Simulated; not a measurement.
**Molecular dynamics of Tl2S**

The input (input.yaml):

```yaml
crystal:
  lattice:
    - [-4.131, -7.155102, 0.0]
    - [6.1965, -3.577551, 0.0]
    - [0.0, 0.0, 12.3692]
  atoms:
    - { symbol: Tl, position: [0.51272094, 0.30232678, 0.33701873] }
    - { symbol: Tl, position: [0.50211226, 0.62485828, 0.14212393] }
    - { symbol: S, position: [0.71706585, 0.55060746, -0.05766497] }
    - { symbol: Tl, position: [0.46282994, 0.3003214, 0.88507832] }
    - { symbol: Tl, position: [0.5405019, 0.75112071, 0.64555544] }
    - { symbol: S, position: [0.75544361, 0.55663057, 0.44668801] }
    - { symbol: Tl, position: [0.28399281, 0.79403524, 0.33544325] }
    - { symbol: Tl, position: [0.11909551, 0.10730024, 0.15027613] }
    - { symbol: S, position: [0.48961432, 0.0051793, 0.06880444] }
    - { symbol: Tl, position: [0.23451667, 0.88921621, 0.87187877] }
    - { symbol: Tl, position: [0.27783811, 0.21685433, 0.64989835] }
    - { symbol: S, position: [0.61544912, 0.03468127, 0.48411907] }
    - { symbol: Tl, position: [0.05359604, 0.3580493, 0.37853149] }
    - { symbol: Tl, position: [-0.02829478, 0.58831391, 0.16760523] }
    - { symbol: S, position: [0.2552999, 0.52588409, -0.00744248] }
    - { symbol: Tl, position: [0.01952444, 0.38779246, 0.88529152] }
    - { symbol: Tl, position: [-0.00064501, 0.72024422, 0.62588929] }
    - { symbol: S, position: [0.25317575, 0.6137177, 0.5131772] }
    - { symbol: Tl, position: [0.84288109, 0.88103607, 0.33583339] }
    - { symbol: Tl, position: [0.73280834, 0.16501692, 0.17117254] }
    - { symbol: S, position: [-0.02285983, 0.03286641, -0.02436627] }
    - { symbol: Tl, position: [0.70714289, 0.93407096, 0.87063926] }
    - { symbol: Tl, position: [0.69909228, 0.28539711, 0.64433061] }
    - { symbol: S, position: [0.04283962, 0.04516708, 0.51440764] }
basis:
  ecutwfc: 420.0
kpoints:
  mp_grid: { grid: [2, 2, 1] }
hamiltonian:
  xc: pbe
scf:
  occupations: { method: fermi_dirac, width: 0.05 }
  lower_state_search: "off"
md:
  timestep: 2
  n_steps: 400
  ensemble: nve
  temperature: 1920.0
  initial_velocities: maxwell_boltzmann
  seed: 20350
```

Command:

```bash
$ dft run input.yaml --threads 4 --pin off --max-ram 10240MiB --backend cpu --events-out ev --progress --plain --runs-dir out
```

It goes on from the last frame of an earlier run, with new velocities.

Output, in part (step lines):

```
md step     0: t =     0.00 fs  T =  1920.0 K  F+E_penalty+E_count = -190326.84464445 eV  E_kin = 5.708122 eV  conserved = -190321.13652289 eV  (10 SCF iters)
md step     1: t =     2.00 fs  T =  1940.6 K  F+E_penalty+E_count = -190326.90589879 eV  E_kin = 5.769258 eV  conserved = -190321.13664097 eV  (8 SCF iters)
md step     2: t =     4.00 fs  T =  1958.3 K  F+E_penalty+E_count = -190326.95887432 eV  E_kin = 5.822124 eV  conserved = -190321.13675064 eV  (8 SCF iters)
md step     3: t =     6.00 fs  T =  1972.8 K  F+E_penalty+E_count = -190327.00186787 eV  E_kin = 5.865017 eV  conserved = -190321.13685045 eV  (8 SCF iters)
md step     4: t =     8.00 fs  T =  1983.3 K  F+E_penalty+E_count = -190327.03337885 eV  E_kin = 5.896440 eV  conserved = -190321.13693903 eV  (8 SCF iters)
md step     5: t =    10.00 fs  T =  1989.6 K  F+E_penalty+E_count = -190327.05213792 eV  E_kin = 5.915123 eV  conserved = -190321.13701455 eV  (3 SCF iters)
md step     6: t =    12.00 fs  T =  1991.3 K  F+E_penalty+E_count = -190327.05713420 eV  E_kin = 5.920058 eV  conserved = -190321.13707572 eV  (3 SCF iters)
md step     7: t =    14.00 fs  T =  1988.1 K  F+E_penalty+E_count = -190327.04764572 eV  E_kin = 5.910526 eV  conserved = -190321.13712011 eV  (3 SCF iters)
[... lines left out ...]
md step   400: t =   800.00 fs  T =  1419.3 K  F+E_penalty+E_count = -190325.35551561 eV  E_kin = 4.219491 eV  conserved = -190321.13602420 eV  (8 SCF iters)
```

The steps, from the saved trajectory:

```tsv
time (fs)	T (K)	potential energy less start (eV)	conserved less start (meV/atom)
0	1920	0.000	0.00
26	1869	0.150	-0.01
52	1682	0.709	0.01
78	1710	0.625	0.02
104	1893	0.079	-0.01
130	1846	0.221	0.00
156	1740	0.535	0.01
182	1785	0.400	-0.01
208	1702	0.649	0.02
234	1812	0.321	-0.01
260	1430	1.458	0.03
286	1361	1.663	-0.01
312	1362	1.659	0.00
338	1115	2.395	0.07
364	1442	1.419	-0.03
390	1436	1.441	0.03
416	1400	1.546	0.01
442	1246	2.003	0.02
468	1244	2.009	0.03
494	1343	1.717	0.01
520	1297	1.853	0.03
546	1265	1.948	0.01
572	1195	2.157	0.04
598	1448	1.404	0.01
624	1531	1.156	0.00
650	1282	1.896	0.01
676	1391	1.574	0.02
702	1812	0.321	-0.02
728	1630	0.861	0.00
754	1686	0.694	-0.04
780	1605	0.936	0.02
```

All steps were run. The conserved energy stayed within 0.069 meV per atom of its start (net change 0.021 meV per atom), so the integration is sound. A run of 0.8 ps of so small a system gives no equilibrium averages.

Mean squared displacements from the first frame to the last, about the centre of mass: Tl 1.41 Å², S 2.34 Å².

Last frame:

```xyz
24
Lattice="-4.1310 -7.1551 0.0000 6.1965 -3.5776 0.0000 0.0000 0.0000 12.3692" Properties=species:S:1:pos:R:3
Tl 0.416 -4.478 5.089
Tl 2.133 -6.179 1.590
S 0.308 -7.405 -0.589
Tl -0.306 -4.120 10.446
Tl 1.170 -5.853 8.369
S 1.515 -8.461 6.922
Tl 3.739 -4.705 5.088
Tl 0.214 -3.275 1.742
S -1.900 -4.334 0.806
Tl 4.375 -5.079 11.008
Tl 0.844 -1.212 7.320
S -1.640 -2.897 6.907
Tl 2.927 -1.060 4.423
Tl 4.048 -2.638 1.619
S 2.288 -4.111 -0.184
Tl 1.784 -1.019 10.517
Tl 4.243 -3.462 8.704
S 2.316 -3.300 6.986
Tl 1.726 -7.915 4.347
Tl -1.457 -6.854 1.505
S 0.130 -0.415 0.449
Tl 2.606 -9.032 10.832
Tl -1.863 -5.405 7.392
S 0.399 -0.219 3.681
```

The run took 9.5 min on 4 threads of AMD EPYC 9R45 96-Core Processor (Zen 5), on a shared host, peak memory 2.6 GiB.
